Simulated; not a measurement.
**RbYSc: from a guess to a relaxed structure**

The task: take a trial cell of RbYSc to zero force and stress.

Method: DFT PBE, scalar-relativistic, plane waves, PAW.

## 1. The system as given

Symmetry: P4/mmm, No. 123, tetragonal system. Conventional cell: a = 4.269 Å, b = 4.269 Å, c = 4.357 Å, α = 90.00°, β = 90.00°, γ = 90.00°. Around Rb (site symmetry 4/mmm) lie 4 Y at 3.02 Å. Around Y (site symmetry 4/mmm) lie 2 Sc at 2.18 Å. Around Sc (site symmetry 4/mmm) lie 2 Y at 2.18 Å.

Coordinates:

```
Rb Y Sc
1.0
     4.26897    0.00000    0.00000
     0.00000    4.26897    0.00000
     0.00000    0.00000    4.35675
Rb Y Sc
1 1 1
Direct
  0.00000 0.00000 0.00000
  0.50000 0.50000 0.00000
  0.50000 0.50000 0.50000
```

Recipe of the guess: species swapped into a database cell of HoCoC (P4/mmm, No. 123), with Rb on the Ho sites, Sc on the Co sites and Y on the C sites. Its size is a rough estimate.

## 2. A first look at the guess

input.yaml reads:

```yaml
crystal:
  lattice:
    - [4.26897444, 0.0, 0.0]
    - [0.0, 4.26897444, 0.0]
    - [0.0, 0.0, 4.35674941]
  atoms:
    - { symbol: Rb, position: [0.0, 0.0, 0.0] }
    - { symbol: "Y", position: [0.5, 0.5, 0.0] }
    - { symbol: Sc, position: [0.5, 0.5, 0.5] }
basis:
  ecutwfc: 420
kpoints:
  mp_grid: { grid: [4, 4, 4] }
hamiltonian:
  xc: pbe
scf:
  occupations: { method: gaussian, width: 0.1 }
  lower_state_search: "off"
output:
  forces: true
  stress: true
  eigenvalues: true
```

Run with:

```
$ dft run input.yaml --threads 1 --pin off --max-ram 2560MiB --backend cpu --events-out ev --progress --plain --runs-dir out
```

Output (excerpt; [...] marks lines left out):

```text
[...]
SCF converged after 7 iterations
Free energy (F): -9244.736282 eV
[...]
E sigma→0 (E₀):  -9244.729002 eV
Entropy (-TS):   -0.014561 eV (-4.854 meV/atom)
Fermi energy:    9.916881 eV
[...]
--- Forces (eV/Å), atoms counted from 1 ---
  atom   1  Rb     0.00000000     0.00000000     0.00000000
  atom   2  Y      0.00000000     0.00000000     0.00000000
  atom   3  Sc     0.00000000     0.00000000     0.00000000
[...]
--- Stress (GPa, compression-positive) ---
        8.435875       0.000000       0.000000
        0.000000       8.435875       0.000000
        0.000000       0.000000      37.844503
  P = ⅓ Tr σ = 18.2388 GPa (182.388 kbar)
--- Band table (eV; the first three rows and the last of 18) ---
  k-point 0: bands = ["-38.7097", "-32.0233", "-19.1907", "-17.9904", "-17.3347", "-17.3347", "-12.2310", "-12.2310", "-10.4873", "-2.1756", "-2.1756", "-1.8762", "6.6795", "8.1345", "8.6041", "8.6041", "9.4984", "10.3046", "11.7250", "12.9936"]
[...]
```

It took 2.1 s on 1 thread of Arm Neoverse V1, shared host; peak memory 0.34 GiB.

Read-out: pressure 18.2 GPa, largest force 0.00 eV/Å, gap on this mesh none (metal). A guess like this is first relaxed loosely on the coarse mesh.

## 3. A loose first relaxation

input.yaml: that of step 2 with these lines changed.

```diff
@@ -22 +22,6 @@
   eigenvalues: true
+relax:
+  adjacent_minimum: "off"
+  f_tol: 0.04
+  max_steps: 70
+  cell: { stress_tol: 0.4 }
```

Run with:

```
$ dft run input.yaml --threads 1 --pin off --max-ram 2560MiB --backend cpu --events-out ev --progress --plain --runs-dir out
```

Output:

```text
Warning: RAYON_NUM_THREADS=1 ignored (pool sized by the plan → 1); use --threads N
Engine: dft, aarch64-unknown-linux-gnu
Pseudopotentials: kind: paw
Pseudopotential: Rb, paw, valence charge 9, recommended cutoff 420 eV (normal), Rb.paw
Pseudopotential: Y, paw, valence charge 11, recommended cutoff 420 eV (normal), Y.paw
Pseudopotential: Sc, paw, valence charge 11, recommended cutoff 420 eV (normal), Sc.paw
Functional definition: PBE
  parameter kappa = 0.804
  parameter beta = 0.06672455060314922
  exchange = pbe_x(kappa = kappa, mu = beta*pi^2/3)
  correlation = pbe_c(beta = beta)
Crystal: 3 atoms, lattice volume = 79.398 Å³
Basis set: ecut = 420 eV, 1535 PW (Γ), exchange–correlation on 60×60×60 points (8 copies of the dense FFT grid, shifted against one another)
Bands: 20, of which v1, the nominal top of the filled ones, is band 16 counted from 1 (15 counted from 0)
Symmetry: 16 space group operations
Space group: P4/mmm (ITA 123), of the structure as read, at distance tolerance 4.3e-5 Å
k-points: 18 of 64
Non-local potential: Rb, projectors of the file, l = 0: 3, l = 1: 2, l = 2: 2
Non-local potential: Y, projectors of the file, l = 0: 3, l = 1: 2, l = 2: 2, l = 3: 1
Non-local potential: Sc, projectors of the file, l = 0: 3, l = 1: 2, l = 2: 3, l = 3: 1
PAW form: soft (Blöchl's): semilocal exchange-correlation on the pseudo side does not see the compensation charge
PAW one-centre angular grid: Rb, 110 points (default); XC on 64 Gauss nodes
PAW one-centre angular grid: Y, 590 points (default); XC on 64 Gauss nodes
PAW one-centre angular grid: Sc, 590 points (default); XC on 64 Gauss nodes
Initial density: superposition of atomic densities (neutral atoms: chi_scale 0, normalization atom), corrected by the library's trained network
Initial wavefunctions: pseudopotential atomic-orbital guess
Functional: x = pbe(κ = 0.804, μ = 0.2195149727645171), c = pbe(β = 0.06672455060314922)
SCF iter   1: F=—  HF=-9244.741665 eV  |F-HF|=—  |Δ(HF+E_count)|=         —  Δρ=1.05e-2  dr2=6.19e-2  ethr=1.77e-3  ⟨swp⟩=5.6  Hψ=1830  notcnv=0
preconditioner: auto → Resta (q_TF=auto, 2.332 Å⁻¹)  ε∞=4.7  [insulator: Δε(μ)=0.166 eV  Ē_g=7.834 eV  σ=0.100 eV  W_gap=0.76  n_scr=18 (ndim 8)  ℏωp=15.0 eV  f_vac=0.000  D(μ)=2.72/eV (n_scr^D=18)  ε∞_Penn≈4.7]
SCF iter   2: F=—  HF=-9244.734407 eV  |F-HF|=—  |Δ(HF+E_count)|=   7.26e-3  Δρ=4.85e-3  dr2=1.22e-2  ethr=2.00e-4  ⟨swp⟩=2.4  Hψ=704  notcnv=0  defer=6
SCF iter   3: F=—  HF=-9244.735498 eV  |F-HF|=—  |Δ(HF+E_count)|=   1.09e-3  Δρ=2.47e-3  dr2=2.84e-3  ethr=3.93e-5  ⟨swp⟩=2.0  Hψ=419  notcnv=0  defer=6
SCF iter   4: F=—  HF=-9244.736473 eV  |F-HF|=—  |Δ(HF+E_count)|=   9.74e-4  Δρ=4.44e-4  dr2=1.67e-4  ethr=9.17e-6  ⟨swp⟩=2.0  Hψ=459  notcnv=0  defer=6
SCF iter   5: F=—  HF=-9244.736513 eV  |F-HF|=—  |Δ(HF+E_count)|=   4.07e-5  Δρ=8.25e-5  dr2=7.44e-6  ethr=5.39e-7  ⟨swp⟩=2.7  Hψ=590  notcnv=0  defer=6
SCF iter   6: F=—  HF=-9244.736282 eV  |F-HF|=—  |Δ(HF+E_count)|=   2.32e-4  Δρ=1.80e-5  dr2=2.70e-7  ethr=2.40e-8  ⟨swp⟩=2.1  Hψ=595  notcnv=0  defer=6
SCF iter   7: F=-9244.736282 eV  HF=-9244.736282 eV  |F-HF|=3.02e-9  |Δ(HF+E_count)|=   1.86e-7  Δρ=5.66e-6  dr2=2.69e-8  ethr=3.23e-10  ⟨swp⟩=7.3  Hψ=1586  notcnv=0
SCF 1 converged in 7 iterations: F = -9244.736282 eV  dr2 = 2.69e-8
relax step   1: F+E_penalty+E_count = -9244.73628207 eV  Δ(F+E_penalty+E_count) = +0.000e0 eV  max|allowed force component| = 1.788e-29 eV/Å  Δτ_max = 0.0000 Å  P = +18.239 GPa  Ω = 79.398 Å³  (7 SCF iters, dr2 threshold 1.00e-7 eV, accepted)
Crystal: 3 atoms, lattice volume = 86.103 Å³
Basis set: ecut = 420 eV, 1687 PW (Γ), exchange–correlation on 60×60×60 points (8 copies of the dense FFT grid, shifted against one another)
Initial density: handed on by an earlier stage of this run
Initial wavefunctions: those handed on with the density
iter 1 solved again at ethr=1.90e-3 eV; its pass at ethr=3.10e-3 eV (dr2=5.90e-1 eV) is discarded
SCF iter   1: F=—  HF=-9245.719606 eV  |F-HF|=—  |Δ(HF+E_count)|=         —  Δρ=1.65e-2  dr2=5.93e-1  ethr=1.90e-3  ⟨swp⟩=1.0  Hψ=2167  notcnv=0
preconditioner: auto → Kerker (q_TF=auto, 2.301 Å⁻¹)  [metal: Δε(μ)=0.052 eV  Ē_g=7.773 eV  σ=0.100 eV  W_gap=0.27  n_scr=18 (ndim 8)  ℏωp=14.4 eV  f_vac=0.000  D(μ)=5.20/eV (n_scr^D=56)]
SCF iter   2: F=—  HF=-9245.618096 eV  |F-HF|=—  |Δ(HF+E_count)|=   1.02e-1  Δρ=5.84e-3  dr2=6.93e-2  ethr=1.90e-3  ⟨swp⟩=2.2  Hψ=497  notcnv=0
SCF iter   3: F=—  HF=-9245.601956 eV  |F-HF|=—  |Δ(HF+E_count)|=   1.61e-2  Δρ=2.78e-3  dr2=1.88e-2  ethr=2.23e-4  ⟨swp⟩=2.0  Hψ=500  notcnv=0
SCF iter   4: F=—  HF=-9245.596731 eV  |F-HF|=—  |Δ(HF+E_count)|=   5.22e-3  Δρ=8.27e-4  dr2=1.40e-3  ethr=6.07e-5  ⟨swp⟩=1.9  Hψ=424  notcnv=0
SCF iter   5: F=—  HF=-9245.596503 eV  |F-HF|=—  |Δ(HF+E_count)|=   2.28e-4  Δρ=3.22e-4  dr2=1.40e-4  ethr=4.52e-6  ⟨swp⟩=2.0  Hψ=484  notcnv=0
SCF iter   6: F=—  HF=-9245.596311 eV  |F-HF|=—  |Δ(HF+E_count)|=   1.93e-4  Δρ=8.06e-5  dr2=1.03e-5  ethr=4.53e-7  ⟨swp⟩=2.1  Hψ=435  notcnv=0
SCF iter   7: F=—  HF=-9245.596314 eV  |F-HF|=—  |Δ(HF+E_count)|=   3.36e-6  Δρ=2.69e-5  dr2=9.56e-7  ethr=3.33e-8  ⟨swp⟩=2.6  Hψ=572  notcnv=0
SCF iter   8: F=-9245.596314 eV  HF=-9245.596314 eV  |F-HF|=8.98e-9  |Δ(HF+E_count)|=   3.63e-7  Δρ=7.16e-6  dr2=7.07e-8  ethr=9.68e-10  ⟨swp⟩=6.7  Hψ=1681  notcnv=0
SCF 2 converged in 8 iterations: F = -9245.596314 eV  dr2 = 7.07e-8
relax step   2: F+E_penalty+E_count = -9245.59631440 eV  Δ(F+E_penalty+E_count) = -8.600e-1 eV  max|allowed force component| = 2.445e-29 eV/Å  Δτ_max = 0.0000 Å  P = +12.210 GPa  Ω = 86.103 Å³  energy of the carried Pulay correction = -4.372e-4 eV  (8 SCF iters, dr2 threshold 3.00e-7 eV, accepted)
Crystal: 3 atoms, lattice volume = 94.208 Å³
Basis set: ecut = 420 eV, 1831 PW (Γ), exchange–correlation on 60×60×60 points (8 copies of the dense FFT grid, shifted against one another)
iter 1 solved again at ethr=1.56e-3 eV; its pass at ethr=3.10e-3 eV (dr2=4.85e-1 eV) is discarded
SCF iter   1: F=—  HF=-9246.315800 eV  |F-HF|=—  |Δ(HF+E_count)|=         —  Δρ=1.40e-2  dr2=4.87e-1  ethr=1.56e-3  ⟨swp⟩=1.0  Hψ=2135  notcnv=0
preconditioner: auto → Kerker (q_TF=auto, 2.267 Å⁻¹)  [metal: Δε(μ)=0.046 eV  Ē_g=7.547 eV  σ=0.100 eV  W_gap=0.25  n_scr=18 (ndim 8)  ℏωp=13.8 eV  f_vac=0.001  D(μ)=6.51/eV (n_scr^D=80)]
SCF iter   2: F=—  HF=-9246.234870 eV  |F-HF|=—  |Δ(HF+E_count)|=   8.09e-2  Δρ=5.24e-3  dr2=6.44e-2  ethr=1.56e-3  ⟨swp⟩=2.2  Hψ=492  notcnv=0
SCF iter   3: F=—  HF=-9246.221186 eV  |F-HF|=—  |Δ(HF+E_count)|=   1.37e-2  Δρ=2.31e-3  dr2=1.51e-2  ethr=2.08e-4  ⟨swp⟩=2.1  Hψ=519  notcnv=0
SCF iter   4: F=—  HF=-9246.217786 eV  |F-HF|=—  |Δ(HF+E_count)|=   3.40e-3  Δρ=9.55e-4  dr2=1.50e-3  ethr=4.88e-5  ⟨swp⟩=2.0  Hψ=416  notcnv=0
SCF iter   5: F=—  HF=-9246.217565 eV  |F-HF|=—  |Δ(HF+E_count)|=   2.22e-4  Δρ=2.58e-4  dr2=1.07e-4  ethr=4.83e-6  ⟨swp⟩=2.3  Hψ=520  notcnv=0
SCF iter   6: F=—  HF=-9246.217508 eV  |F-HF|=—  |Δ(HF+E_count)|=   5.61e-5  Δρ=7.64e-5  dr2=8.87e-6  ethr=3.45e-7  ⟨swp⟩=2.4  Hψ=540  notcnv=0
SCF iter   7: F=—  HF=-9246.217512 eV  |F-HF|=—  |Δ(HF+E_count)|=   3.35e-6  Δρ=2.10e-5  dr2=6.68e-7  ethr=2.86e-8  ⟨swp⟩=2.0  Hψ=443  notcnv=0
SCF iter   8: F=-9246.217512 eV  HF=-9246.217512 eV  |F-HF|=6.68e-10  |Δ(HF+E_count)|=   4.97e-7  Δρ=7.19e-6  dr2=8.19e-8  ethr=9.68e-10  ⟨swp⟩=6.4  Hψ=1548  notcnv=0
SCF 3 converged in 8 iterations: F = -9246.217512 eV  dr2 = 8.19e-8
relax step   3: F+E_penalty+E_count = -9246.21751227 eV  Δ(F+E_penalty+E_count) = -6.212e-1 eV  max|allowed force component| = 3.287e-30 eV/Å  Δτ_max = 0.0000 Å  P = +8.702 GPa  Ω = 94.208 Å³  energy of the carried Pulay correction = -9.023e-4 eV  (8 SCF iters, dr2 threshold 3.00e-7 eV, accepted)
[... from here on, the SCF cycles and remarks between the steps are left out ...]
relax step   4: F+E_penalty+E_count = -9246.78458919 eV  Δ(F+E_penalty+E_count) = -5.671e-1 eV  max|allowed force component| = 2.892e-29 eV/Å  Δτ_max = 0.0000 Å  P = +5.517 GPa  Ω = 106.856 Å³  energy of the carried Pulay correction = -1.532e-3 eV  (9 SCF iters, dr2 threshold 3.00e-7 eV, accepted)
relax step   5: F+E_penalty+E_count = -9247.09171616 eV  Δ(F+E_penalty+E_count) = -3.071e-1 eV  max|allowed force component| = 1.315e-31 eV/Å  Δτ_max = 0.0000 Å  P = +3.407 GPa  Ω = 114.625 Å³  energy of the carried Pulay correction = -1.825e-3 eV  (9 SCF iters, dr2 threshold 3.00e-7 eV, accepted)
relax step   6: F+E_penalty+E_count = -9247.26789773 eV  Δ(F+E_penalty+E_count) = -1.762e-1 eV  max|allowed force component| = 7.297e-30 eV/Å  Δτ_max = 0.0000 Å  P = +1.819 GPa  Ω = 121.658 Å³  energy of the carried Pulay correction = -2.051e-3 eV  (8 SCF iters, dr2 threshold 3.00e-7 eV, accepted)
relax step   7: F+E_penalty+E_count = -9247.34581275 eV  Δ(F+E_penalty+E_count) = -7.792e-2 eV  max|allowed force component| = 2.768e-29 eV/Å  Δτ_max = 0.0000 Å  P = +0.573 GPa  Ω = 129.246 Å³  energy of the carried Pulay correction = -2.271e-3 eV  (7 SCF iters, dr2 threshold 3.00e-7 eV, accepted)
relax step   8: F+E_penalty+E_count = -9247.35465060 eV  Δ(F+E_penalty+E_count) = -8.838e-3 eV  max|allowed force component| = 2.439e-29 eV/Å  Δτ_max = 0.0000 Å  P = -0.204 GPa  Ω = 137.757 Å³  energy of the carried Pulay correction = -2.555e-3 eV  (8 SCF iters, dr2 threshold 3.00e-7 eV, accepted)
relax step   9: F+E_penalty+E_count = -9247.45638513 eV  Δ(F+E_penalty+E_count) = -1.017e-1 eV  max|allowed force component| = 1.571e-29 eV/Å  Δτ_max = 0.0000 Å  P = +0.831 GPa  Ω = 137.757 Å³  stress off target by 1.84e0 GPa  SCF on the basis re-selected at this cell (its energy is not comparable with the rows above)  (8 SCF iters)
relax step  10: F+E_penalty+E_count = -9247.48268109 eV  Δ(F+E_penalty+E_count) = -2.630e-2 eV  max|allowed force component| = 2.169e-30 eV/Å  Δτ_max = 0.0000 Å  P = +0.317 GPa  Ω = 144.033 Å³  energy of the carried Pulay correction = -2.427e-4 eV  (7 SCF iters, dr2 threshold 3.00e-7 eV, accepted)
relax step  11: F+E_penalty+E_count = -9247.49070755 eV  Δ(F+E_penalty+E_count) = -8.026e-3 eV  max|allowed force component| = 1.170e-29 eV/Å  Δτ_max = 0.0000 Å  P = +0.007 GPa  Ω = 146.608 Å³  energy of the carried Pulay correction = -3.052e-4 eV  (7 SCF iters, dr2 threshold 3.00e-7 eV, accepted)
iter 1 solved again at ethr=6.19e-7 eV; its pass at ethr=3.10e-3 eV (dr2=1.92e-4 eV) is discarded
SCF iter   1: F=—  HF=-9247.491026 eV  |F-HF|=—  |Δ(HF+E_count)|=         —  Δρ=4.24e-5  dr2=4.50e-7  ethr=6.19e-7  ⟨swp⟩=3.1  Hψ=2605  notcnv=0
preconditioner: auto → Kerker (q_TF=auto, 2.106 Å⁻¹)  [metal: Δε(μ)=0.002 eV  Ē_g=1.543 eV  σ=0.100 eV  W_gap=0.01  n_scr=26 (ndim 8)  ℏωp=8.1 eV  f_vac=0.006  D(μ)=7.10/eV (n_scr^D=64)]
SCF iter   2: F=—  HF=-9247.491012 eV  |F-HF|=—  |Δ(HF+E_count)|=   1.41e-5  Δρ=2.19e-5  dr2=1.54e-7  ethr=1.45e-9  ⟨swp⟩=2.2  Hψ=645  notcnv=0
SCF iter   3: F=—  HF=-9247.491013 eV  |F-HF|=—  |Δ(HF+E_count)|=   1.12e-6  Δρ=2.05e-6  dr2=1.72e-8  ethr=4.95e-10  ⟨swp⟩=2.5  Hψ=620  notcnv=0
SCF iter   4: F=—  HF=-9247.491013 eV  |F-HF|=—  |Δ(HF+E_count)|=   8.03e-9  Δρ=1.08e-6  dr2=5.08e-9  ethr=5.54e-11  ⟨swp⟩=1.9  Hψ=387  notcnv=0
iter 5 did not close the SCF: its close was put off for the readings that it lacked (scf_convergence_deferred on its scf_iter line)
SCF iter   5: F=-9247.491013 eV  HF=-9247.491013 eV  |F-HF|=9.09e-11  |Δ(HF+E_count)|=   2.89e-9  Δρ=3.61e-7  dr2=4.84e-10  ethr=1.64e-11  ⟨swp⟩=2.0  Hψ=435  notcnv=0
SCF iter   6: F=-9247.491013 eV  HF=-9247.491013 eV  |F-HF|=2.91e-11  |Δ(HF+E_count)|=  8.00e-11  Δρ=1.63e-7  dr2=7.79e-11  ethr=1.56e-12  ⟨swp⟩=3.0  Hψ=1161  notcnv=0
SCF 12 converged in 6 iterations: F = -9247.491013 eV  dr2 = 7.79e-11
relax step  12: F+E_penalty+E_count = -9247.49101275 eV  Δ(F+E_penalty+E_count) = -3.052e-4 eV  max|allowed force component| = 2.321e-29 eV/Å  Δτ_max = 0.0000 Å  P = +0.007 GPa  Ω = 146.608 Å³  stress off target by 3.17e-2 GPa  SCF on the basis re-selected at this cell (its energy is not comparable with the rows above)  (6 SCF iters)
basis re-selected at this cell: Δ(F+E_penalty+E_count) = -3.052e-4 eV, ΔP = -0.000 GPa vs the last step (what re-selecting the basis moved, of the pressure what is left beyond the Pulay correction that the steps carried, after the strain that the cell walked since its last selection, with what the two solves' SCF thresholds leave and, on support functions, any second-order correction that the steps lacked; it is no measure of the basis error at this ecutwfc). This SCF's stress stands 3.17e-2 GPa from its target on what of the cell is left free (relax.cell.stress_tol is 4.00e-1 GPa) and its largest allowed force component is 2.32e-29 eV/Å (relax.f_tol is 4.00e-2 eV/Å): within both
SCF converged after 6 iterations
Free energy (F): -9247.491013 eV
Harris-Foulkes:  -9247.491013 eV  (|F-HF|=2.91e-11)
Internal energy: -9247.455502 eV  (E = F + TS)
E sigma→0 (E₀):  -9247.473257 eV
Entropy (-TS):   -0.035511 eV (-11.837 meV/atom)
Fermi energy:    4.395160 eV
--- Per-component energies (eV) ---
  E_band       = -495.993033
  E_kinetic    = 755.230792
  E_local      = -2703.599068  (includes V_loc(G=0)·N_el)
  E_nonlocal   = 310.134354
  E_hartree    = 904.652574
  E_xc         = -404.007297
  E_vxc        = -459.555135  (∫ρ·V_xc dr)
  E_paw        = -6399.709122  (= ΣΔE_a)
  E_vpaw       = -207.509059  (= ΣTr[D̂ρ^β])
  E_aug_tail   = 0.000012  (compensation charges beyond the density's cutoff)
  E_ewald      = -1710.157748
  E_smearing   = -0.035511  (= −TS)
  E_closure    = 0.000000  (closes the sum)
  Σ components = -9247.491013   (vs F -9247.491013, Δ=0.00e0)
--- Forces (eV/Å), atoms counted from 1 ---
  atom   1  Rb    -0.00000000    -0.00000000     0.00000000
  atom   2  Y      0.00000000     0.00000000     0.00000000
  atom   3  Sc     0.00000000     0.00000000     0.00000000
  max |Σ_I F_I| component: 4.40e-29 eV/Å
--- Stress (GPa, compression-positive) ---
       -0.005282       0.000000       0.000000
        0.000000      -0.005282       0.000000
        0.000000       0.000000       0.031702
  P = ⅓ Tr σ = 0.0070 GPa (0.070 kbar)
--- Band table (eV; the first three rows and the last of 18) ---
  k-point 0: bands = ["-45.8778", "-38.8235", "-24.6062", "-24.6062", "-24.3321", "-23.3594", "-18.9277", "-18.9277", "-18.6602", "-7.5635", "-7.5635", "-7.3609", "1.2336", "3.9279", "3.9325", "4.3444", "4.3444", "4.8772", "5.1785", "5.6619"]
  k-point 1: bands = ["-45.8777", "-38.8240", "-24.6061", "-24.6061", "-24.3206", "-23.3594", "-18.9281", "-18.9281", "-18.6848", "-7.5632", "-7.5632", "-7.3666", "1.6008", "3.8543", "4.0624", "4.4580", "4.6136", "4.6136", "5.2774", "5.4298"]
  k-point 2: bands = ["-45.8777", "-38.8246", "-24.6060", "-24.6060", "-24.3091", "-23.3593", "-18.9286", "-18.9286", "-18.7094", "-7.5629", "-7.5629", "-7.3722", "2.3582", "2.8498", "4.2471", "5.1481", "5.3679", "5.3679", "5.3821", "5.3821"]
  k-point 17: bands = ["-45.8776", "-38.8242", "-24.6071", "-24.6071", "-24.3088", "-23.3559", "-18.9372", "-18.9372", "-18.7080", "-7.6235", "-7.6235", "-7.3556", "4.1261", "4.1261", "4.3278", "4.7882", "4.7882", "4.8428", "5.1162", "5.1182"]
--- Relaxed structure (10 steps of the walk, 10 accepted, 2 SCFs on fresh bases) ---
  F+E_penalty+E_count = -9247.49101275 eV   max|allowed force component| = 2.321e-29 eV/Å   (the final SCF, on the basis selected at the relaxed cell)
  cell:  # Å, volume = 146.6077 Å³
    - [4.974980890567163, -2.6302488635205394e-33, 0.0]
    - [-2.6302488635205394e-33, 4.974980890567163, 0.0]
    - [0.0, 0.0, 5.923440730974667]
  atoms:
    - { symbol: Rb, position: [8.28275516044889e-36, 2.937147220017337e-37, 0.0] }
    - { symbol: Y, position: [0.5, 0.5, 0.0] }
    - { symbol: Sc, position: [0.5, 0.5, 0.5] }
```

Run time: 34 s. Hardware: 1 thread of Arm Neoverse V1, shared host; peak memory 0.41 GiB.

Relaxation path:

| step | energy from step 1 (eV/cell) | largest force component (eV/Å) | pressure (GPa) | volume (Å³) |
| --- | --- | --- | --- | --- |
| 1 | 0.0000 | 0.0000 | 18.24 | 79.40 |
| 2 | -0.8600 | 0.0000 | 12.21 | 86.10 |
| 3 | -1.4812 | 0.0000 | 8.70 | 94.21 |
| 4 | -2.0483 | 0.0000 | 5.52 | 106.86 |
| 5 | -2.3554 | 0.0000 | 3.41 | 114.63 |
| 6 | -2.5316 | 0.0000 | 1.82 | 121.66 |
| 7 | -2.6095 | 0.0000 | 0.57 | 129.25 |
| 8 | -2.6184 | 0.0000 | -0.20 | 137.76 |
| 9 | -2.7201 | 0.0000 | 0.83 | 137.76 |
| 10 | -2.7464 | 0.0000 | 0.32 | 144.03 |
| 11 | -2.7544 | 0.0000 | 0.01 | 146.61 |
| 12 | -2.7547 | 0.0000 | 0.01 | 146.61 |

Step 1 is the start. Steps 9, 12 each repeat the geometry before them on a plane-wave basis chosen anew, so the energy can jump there without any move.

|  | before | after | change |
| --- | --- | --- | --- |
| a (Å) | 4.269 | 4.975 | +16.5 % |
| b (Å) | 4.269 | 4.975 | +16.5 % |
| c (Å) | 4.357 | 5.923 | +36.0 % |
| volume (Å³/atom) | 26.47 | 48.87 | +84.6 % |
| shortest distance (Å) | 2.178 | 2.962 | +36.0 % |
| space group (0.01 Å) | P4/mmm | P4/mmm | same |

Forces and stress were held to the start's 16 operations: a distortion of lower symmetry was not tested.

(Continued in part 2 of 2.)
